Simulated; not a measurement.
# GeH2+ (doublet): PBE, BLYP, r2SCAN, B97M-V, PBE0, B3LYP, wB97M-V, B2PLYP over vertical spin and charge gaps, def2-QZVPP

How well do these functionals follow the top wave-function level for GeH2+ (doublet) over vertical spin and charge gaps?

The runs use an electronic-structure code, Gaussian basis; def2-QZVPP, all electrons in the functionals, frozen cores in the correlation of double hybrids and RPA.

Plan: PBE, BLYP, r2SCAN, B97M-V, PBE0, B3LYP, wB97M-V, B2PLYP, at charge 1, doublet; charge 0, singlet; charge 0, triplet; charge 1, quartet.

8 further runs of the same task are left out: 8 set aside as unsound or not needed.

**1. The geometry**

The geometry is a PBE0/def2-TZVP stationary point (not a proven minimum). No spin-orbit coupling is included. The filled d shell of Ge may be among the frozen orbitals whatever the setting's name suggests; the logs give the count.

3 atoms, charge 1, spin multiplicity 2.

Atoms are counted from 1 here; the program's logs count them from 0.

Bond lengths: Ge1–H2 1.552 Å, Ge1–H3 1.552 Å. Angles: H2–Ge1–H3 120.9°.

Coordinates:

```xyz
3
charge 1, multiplicity 2
Ge    0.0000   -0.0207    0.0000
H     0.0000    0.7445   -1.3499
H     0.0000    0.7445    1.3499
```

No dispersion term is added; B97M-V, wB97M-V hold VV10 nonlocal correlation. B3LYP takes the VWN-RPA correlation.

The geometry shown and the zero of energy belong to the point charge 1, doublet. The yardstick, RCCSD(T), and other wave-function levels (R restricted, U unrestricted, valence and pair active spaces) come from earlier runs.

**2. PBE, charge 1, doublet**

in.yaml

```yaml
crystal:
  periodic: [false, false, false]
  atoms:
    - {symbol: Ge, position_ang: [0.000000, -0.020660, 0.000000]}
    - {symbol: H, position_ang: [0.000000, 0.744460, -1.349862]}
    - {symbol: H, position_ang: [0.000000, 0.744460, 1.349862]}
basis:
  gaussian: {orbitals: "def2-QZVPP.json"}
total_charge: 1
magnetization: {spin_polarized: true, initial_magnetization: 1}
hamiltonian: {xc: {name: PBE}}
output: {orbitals: {seedname: orbitals}}
```

Run with:

```
> dft run in.yaml --threads 1 --pin off --events-out ev --progress --plain --max-ram 2393MiB
```

Output:

```text
Functional definition: PBE
  name "PBE"
  cite "Perdew, Burke & Ernzerhof, Phys. Rev. Lett. 77, 3865 (1996) doi:10.1103/PhysRevLett.77.3865"
  parent pbe
  parameter kappa = 0.804
  parameter beta = 0.06672455060314922
  exchange = pbe_x(kappa = kappa, mu = beta*pi^2/3)
  correlation = pbe_c(beta = beta)
633 factors; their error is unknown
mean field evaluation 1: about -56531.8185 eV, gradient 1.4e1 eV
mean field evaluation 2: about -56532.2700 eV, gradient 1.2e1 eV
mean field evaluation 4: about -56532.7586 eV, gradient 1.1e0 eV
mean field evaluation 8: about -56532.7519 eV, gradient 2.2e-3 eV
mean field -56532.75188436 eV, -2077.5403124747 hartree, gradient 2.8e-5 eV, S^2 0.751625; 0 other end points of the search recorded, 0 dependent functions left out
reference -56532.75192484 eV, -2077.5403139624 hartree; 17, 16 occupied and 132, 133 virtual orbitals, 633 factors
Total energy: -56532.75192484 eV, -2077.5403139624 hartree
```

It took 2.3 s on 1 thread of Arm Neoverse V1, shared host.

From the report: ⟨S²⟩ of the determinant 0.752 (pure doublet: 0.75).

**3. PBE, charge 0, singlet**

in.yaml, as its differences from that of step 2:

```diff
@@ -8,4 +8,3 @@
   gaussian: {orbitals: "def2-QZVPP.json"}
-total_charge: 1
-magnetization: {spin_polarized: true, initial_magnetization: 1}
+magnetization: {spin_polarized: true, initial_magnetization: 0}
 hamiltonian: {xc: {name: PBE}}
```

Launched as before.

Output (excerpt; [...] marks lines left out):

```text
Functional definition: PBE
  name "PBE"
  cite "Perdew, Burke & Ernzerhof, Phys. Rev. Lett. 77, 3865 (1996) doi:10.1103/PhysRevLett.77.3865"
  parent pbe
[...]
633 factors; their error is unknown
[...]
mean field -56541.19906139 eV, -2077.8507405049 hartree, gradient 1.6e-5 eV, S^2 0.211282; 8 other end points of the search recorded, 0 dependent functions left out
reference -56541.19909768 eV, -2077.8507418384 hartree; 17, 17 occupied and 132, 132 virtual orbitals, 633 factors
Total energy: -56541.19909768 eV, -2077.8507418384 hartree
```

Wall time 9.5 s (1 thread of Arm Neoverse V1, shared host).

From the report: ⟨S²⟩ of the determinant 0.211 (pure singlet: 0.00).

From charge 1, doublet: -194.8 kcal/mol.

**4. PBE, charge 0, triplet**

in.yaml, as its differences from that of step 3:

```diff
@@ -8,3 +8,3 @@
   gaussian: {orbitals: "def2-QZVPP.json"}
-magnetization: {spin_polarized: true, initial_magnetization: 0}
+magnetization: {spin_polarized: true, initial_magnetization: 2}
 hamiltonian: {xc: {name: PBE}}
```

Same command.

Output (excerpt; [...] marks lines left out):

```text
Functional definition: PBE
  name "PBE"
  cite "Perdew, Burke & Ernzerhof, Phys. Rev. Lett. 77, 3865 (1996) doi:10.1103/PhysRevLett.77.3865"
  parent pbe
[...]
633 factors; their error is unknown
[...]
mean field -56540.72576883 eV, -2077.8333473241 hartree, gradient 9.2e-6 eV, S^2 2.001981; 0 other end points of the search recorded, 0 dependent functions left out
reference -56540.72580729 eV, -2077.8333487376 hartree; 18, 16 occupied and 131, 133 virtual orbitals, 633 factors
Total energy: -56540.72580729 eV, -2077.8333487376 hartree
```

Wall time 2.5 s (1 thread of Arm Neoverse V1, shared host).

From the report: ⟨S²⟩ of the determinant 2.002 (pure triplet: 2.00).

From charge 1, doublet: -183.9 kcal/mol.

**5. PBE, charge 1, quartet**

in.yaml, as its differences from that of step 4:

```diff
@@ -8,3 +8,4 @@
   gaussian: {orbitals: "def2-QZVPP.json"}
-magnetization: {spin_polarized: true, initial_magnetization: 2}
+total_charge: 1
+magnetization: {spin_polarized: true, initial_magnetization: 3}
 hamiltonian: {xc: {name: PBE}}
```

Launched as before.

Output (excerpt; [...] marks lines left out):

```text
Functional definition: PBE
  name "PBE"
  cite "Perdew, Burke & Ernzerhof, Phys. Rev. Lett. 77, 3865 (1996) doi:10.1103/PhysRevLett.77.3865"
  parent pbe
[...]
633 factors; their error is unknown
[...]
mean field -56528.45508634 eV, -2077.3824080599 hartree, gradient 4.2e-5 eV, S^2 3.755069; 0 other end points of the search recorded, 0 dependent functions left out
reference -56528.45512991 eV, -2077.3824096612 hartree; 18, 15 occupied and 131, 134 virtual orbitals, 633 factors
Total energy: -56528.45512991 eV, -2077.3824096612 hartree
```

Run time: 2.4 s. Hardware: 1 thread of Arm Neoverse V1, shared host.

From the report: ⟨S²⟩ of the determinant 3.755 (pure quartet: 3.75).

From charge 1, doublet: +99.1 kcal/mol.

**6. BLYP, charge 1, doublet**

in.yaml, as its differences from that of step 5:

```diff
@@ -9,4 +9,3 @@
 total_charge: 1
-magnetization: {spin_polarized: true, initial_magnetization: 3}
-hamiltonian: {xc: {name: PBE}}
-output: {orbitals: {seedname: orbitals}}
+magnetization: {spin_polarized: true, initial_magnetization: 1}
+hamiltonian: {xc: {name: BLYP}}
```

Launched as before.

Output (excerpt; [...] marks lines left out):

```text
Functional definition: BLYP
  name "BLYP"
  cite "Becke, Phys. Rev. A 38, 3098 (1988) doi:10.1103/PhysRevA.38.3098"
  cite "Lee, Yang & Parr, Phys. Rev. B 37, 785 (1988) doi:10.1103/PhysRevB.37.785"
[...]
633 factors; their error is unknown
[...]
mean field -56543.15960365 eV, -2077.9227891039 hartree, gradient 1.7e-5 eV, S^2 0.751720; 0 other end points of the search recorded, 0 dependent functions left out
reference -56543.15987146 eV, -2077.9227989459 hartree; 17, 16 occupied and 132, 133 virtual orbitals, 633 factors
Total energy: -56543.15987146 eV, -2077.9227989459 hartree
```

Run time: 2.5 s. Hardware: 1 thread of Arm Neoverse V1, shared host.

From the report: ⟨S²⟩ of the determinant 0.752 (pure doublet: 0.75).

**7. BLYP, charge 0, singlet**

in.yaml, as its differences from that of step 6:

```diff
@@ -8,4 +8,3 @@
   gaussian: {orbitals: "def2-QZVPP.json"}
-total_charge: 1
-magnetization: {spin_polarized: true, initial_magnetization: 1}
+magnetization: {spin_polarized: true, initial_magnetization: 0}
 hamiltonian: {xc: {name: BLYP}}
```

Same command.

Output (excerpt; [...] marks lines left out):

```text
Functional definition: BLYP
  name "BLYP"
  cite "Becke, Phys. Rev. A 38, 3098 (1988) doi:10.1103/PhysRevA.38.3098"
  cite "Lee, Yang & Parr, Phys. Rev. B 37, 785 (1988) doi:10.1103/PhysRevB.37.785"
[...]
633 factors; their error is unknown
[...]
mean field -56551.58587011 eV, -2078.2324486850 hartree, gradient 5.5e-6 eV, S^2 0.041647; 7 other end points of the search recorded, 0 dependent functions left out
reference -56551.58613903 eV, -2078.2324585676 hartree; 17, 17 occupied and 132, 132 virtual orbitals, 633 factors
Total energy: -56551.58613903 eV, -2078.2324585676 hartree
```

Run time: 12 s. Hardware: 1 thread of Arm Neoverse V1, shared host.

From the report: ⟨S²⟩ of the determinant 0.042 (pure singlet: 0.00).

From charge 1, doublet: -194.3 kcal/mol.

**8. BLYP, charge 0, triplet**

in.yaml, as its differences from that of step 7:

```diff
@@ -8,3 +8,3 @@
   gaussian: {orbitals: "def2-QZVPP.json"}
-magnetization: {spin_polarized: true, initial_magnetization: 0}
+magnetization: {spin_polarized: true, initial_magnetization: 2}
 hamiltonian: {xc: {name: BLYP}}
```

Launched as before.

Output (excerpt; [...] marks lines left out):

```text
Functional definition: BLYP
  name "BLYP"
  cite "Becke, Phys. Rev. A 38, 3098 (1988) doi:10.1103/PhysRevA.38.3098"
  cite "Lee, Yang & Parr, Phys. Rev. B 37, 785 (1988) doi:10.1103/PhysRevB.37.785"
[...]
633 factors; their error is unknown
[...]
mean field -56550.92202579 eV, -2078.2080528563 hartree, gradient 1.0e-5 eV, S^2 2.001287; 0 other end points of the search recorded, 0 dependent functions left out
reference -56550.92229560 eV, -2078.2080627714 hartree; 18, 16 occupied and 131, 133 virtual orbitals, 633 factors
Total energy: -56550.92229560 eV, -2078.2080627714 hartree
```

Run time: 2.4 s. Hardware: 1 thread of Arm Neoverse V1, shared host.

From the report: ⟨S²⟩ of the determinant 2.001 (pure triplet: 2.00).

From charge 1, doublet: -179.0 kcal/mol.

**9. BLYP, charge 1, quartet**

in.yaml, as its differences from that of step 8:

```diff
@@ -8,3 +8,4 @@
   gaussian: {orbitals: "def2-QZVPP.json"}
-magnetization: {spin_polarized: true, initial_magnetization: 2}
+total_charge: 1
+magnetization: {spin_polarized: true, initial_magnetization: 3}
 hamiltonian: {xc: {name: BLYP}}
```

Launched as before.

Output (excerpt; [...] marks lines left out):

```text
Functional definition: BLYP
  name "BLYP"
  cite "Becke, Phys. Rev. A 38, 3098 (1988) doi:10.1103/PhysRevA.38.3098"
  cite "Lee, Yang & Parr, Phys. Rev. B 37, 785 (1988) doi:10.1103/PhysRevB.37.785"
[...]
633 factors; their error is unknown
[...]
mean field -56538.70578708 eV, -2077.7591143639 hartree, gradient 9.1e-6 eV, S^2 3.754663; 0 other end points of the search recorded, 0 dependent functions left out
reference -56538.70604801 eV, -2077.7591239529 hartree; 18, 15 occupied and 131, 134 virtual orbitals, 633 factors
Total energy: -56538.70604801 eV, -2077.7591239529 hartree
```

Run time: 2.5 s. Hardware: 1 thread of Arm Neoverse V1, shared host.

From the report: ⟨S²⟩ of the determinant 3.755 (pure quartet: 3.75).

From charge 1, doublet: +102.7 kcal/mol.

**10. r2SCAN, charge 1, doublet**

in.yaml, as its differences from that of step 9:

```diff
@@ -9,3 +9,3 @@
 total_charge: 1
-magnetization: {spin_polarized: true, initial_magnetization: 3}
-hamiltonian: {xc: {name: BLYP}}
+magnetization: {spin_polarized: true, initial_magnetization: 1}
+hamiltonian: {xc: {name: r2SCAN}}
```

Same command.

Output (excerpt; [...] marks lines left out):

```text
Functional definition: r2SCAN
  name "r2SCAN"
  cite "Furness, Kaplan, Ning, Perdew & Sun, J. Phys. Chem. Lett. 11, 8208 (2020) doi:10.1021/acs.jpclett.0c02405"
  cite "Furness, Kaplan, Ning, Perdew & Sun, J. Phys. Chem. Lett. 11, 9248 (2020) doi:10.1021/acs.jpclett.0c03077"
  parent r2scan
[...]
633 factors; their error is unknown
[...]
mean field -56541.00086408 eV, -2077.8434568881 hartree, gradient 3.7e-5 eV, S^2 0.753962; 0 other end points of the search recorded, 0 dependent functions left out
reference -56541.00087909 eV, -2077.8434574396 hartree; 17, 16 occupied and 132, 133 virtual orbitals, 633 factors
Total energy: -56541.00087909 eV, -2077.8434574396 hartree
```

Wall time 4.9 s (1 thread of Arm Neoverse V1, shared host).

From the report: ⟨S²⟩ of the determinant 0.754 (pure doublet: 0.75).

**11. r2SCAN, charge 0, singlet**

in.yaml, as its differences from that of step 10:

```diff
@@ -8,4 +8,3 @@
   gaussian: {orbitals: "def2-QZVPP.json"}
-total_charge: 1
-magnetization: {spin_polarized: true, initial_magnetization: 1}
+magnetization: {spin_polarized: true, initial_magnetization: 0}
 hamiltonian: {xc: {name: r2SCAN}}
```

The command is unchanged.

Output (excerpt; [...] marks lines left out):

```text
Functional definition: r2SCAN
  name "r2SCAN"
  cite "Furness, Kaplan, Ning, Perdew & Sun, J. Phys. Chem. Lett. 11, 8208 (2020) doi:10.1021/acs.jpclett.0c02405"
  cite "Furness, Kaplan, Ning, Perdew & Sun, J. Phys. Chem. Lett. 11, 9248 (2020) doi:10.1021/acs.jpclett.0c03077"
  parent r2scan
[...]
633 factors; their error is unknown
[...]
mean field -56549.48877023 eV, -2078.1553816858 hartree, gradient 2.7e-5 eV, S^2 0.478218; 4 other end points of the search recorded, 0 dependent functions left out
reference -56549.48878526 eV, -2078.1553822381 hartree; 17, 17 occupied and 132, 132 virtual orbitals, 633 factors
Total energy: -56549.48878526 eV, -2078.1553822381 hartree
```

Run time: 21 s. Hardware: 1 thread of Arm Neoverse V1, shared host.

From the report: ⟨S²⟩ of the determinant 0.478 (pure singlet: 0.00).

From charge 1, doublet: -195.7 kcal/mol.

**12. r2SCAN, charge 0, triplet**

in.yaml, as its differences from that of step 11:

```diff
@@ -8,3 +8,3 @@
   gaussian: {orbitals: "def2-QZVPP.json"}
-magnetization: {spin_polarized: true, initial_magnetization: 0}
+magnetization: {spin_polarized: true, initial_magnetization: 2}
 hamiltonian: {xc: {name: r2SCAN}}
```

Same command.

Output (excerpt; [...] marks lines left out):

```text
Functional definition: r2SCAN
  name "r2SCAN"
  cite "Furness, Kaplan, Ning, Perdew & Sun, J. Phys. Chem. Lett. 11, 8208 (2020) doi:10.1021/acs.jpclett.0c02405"
  cite "Furness, Kaplan, Ning, Perdew & Sun, J. Phys. Chem. Lett. 11, 9248 (2020) doi:10.1021/acs.jpclett.0c03077"
  parent r2scan
[...]
633 factors; their error is unknown
[...]
mean field -56549.15869568 eV, -2078.1432516698 hartree, gradient 2.2e-5 eV, S^2 2.004304; 0 other end points of the search recorded, 0 dependent functions left out
reference -56549.15871084 eV, -2078.1432522270 hartree; 18, 16 occupied and 131, 133 virtual orbitals, 633 factors
Total energy: -56549.15871084 eV, -2078.1432522270 hartree
```

Wall time 5 s (1 thread of Arm Neoverse V1, shared host).

From the report: ⟨S²⟩ of the determinant 2.004 (pure triplet: 2.00).

From charge 1, doublet: -188.1 kcal/mol.

**13. r2SCAN, charge 1, quartet**

in.yaml, as its differences from that of step 12:

```diff
@@ -8,3 +8,4 @@
   gaussian: {orbitals: "def2-QZVPP.json"}
-magnetization: {spin_polarized: true, initial_magnetization: 2}
+total_charge: 1
+magnetization: {spin_polarized: true, initial_magnetization: 3}
 hamiltonian: {xc: {name: r2SCAN}}
```

The command is unchanged.

Output (excerpt; [...] marks lines left out):

```text
Functional definition: r2SCAN
  name "r2SCAN"
  cite "Furness, Kaplan, Ning, Perdew & Sun, J. Phys. Chem. Lett. 11, 8208 (2020) doi:10.1021/acs.jpclett.0c02405"
  cite "Furness, Kaplan, Ning, Perdew & Sun, J. Phys. Chem. Lett. 11, 9248 (2020) doi:10.1021/acs.jpclett.0c03077"
  parent r2scan
[...]
633 factors; their error is unknown
[...]
mean field -56536.82475471 eV, -2077.6899876993 hartree, gradient 4.3e-5 eV, S^2 3.760667; 0 other end points of the search recorded, 0 dependent functions left out
reference -56536.82477088 eV, -2077.6899882937 hartree; 18, 15 occupied and 131, 134 virtual orbitals, 633 factors
Total energy: -56536.82477088 eV, -2077.6899882937 hartree
```

It took 4.9 s on 1 thread of Arm Neoverse V1, shared host.

From the report: ⟨S²⟩ of the determinant 3.761 (pure quartet: 3.75).

From charge 1, doublet: +96.3 kcal/mol.

(Continued in part 2 of 3.)
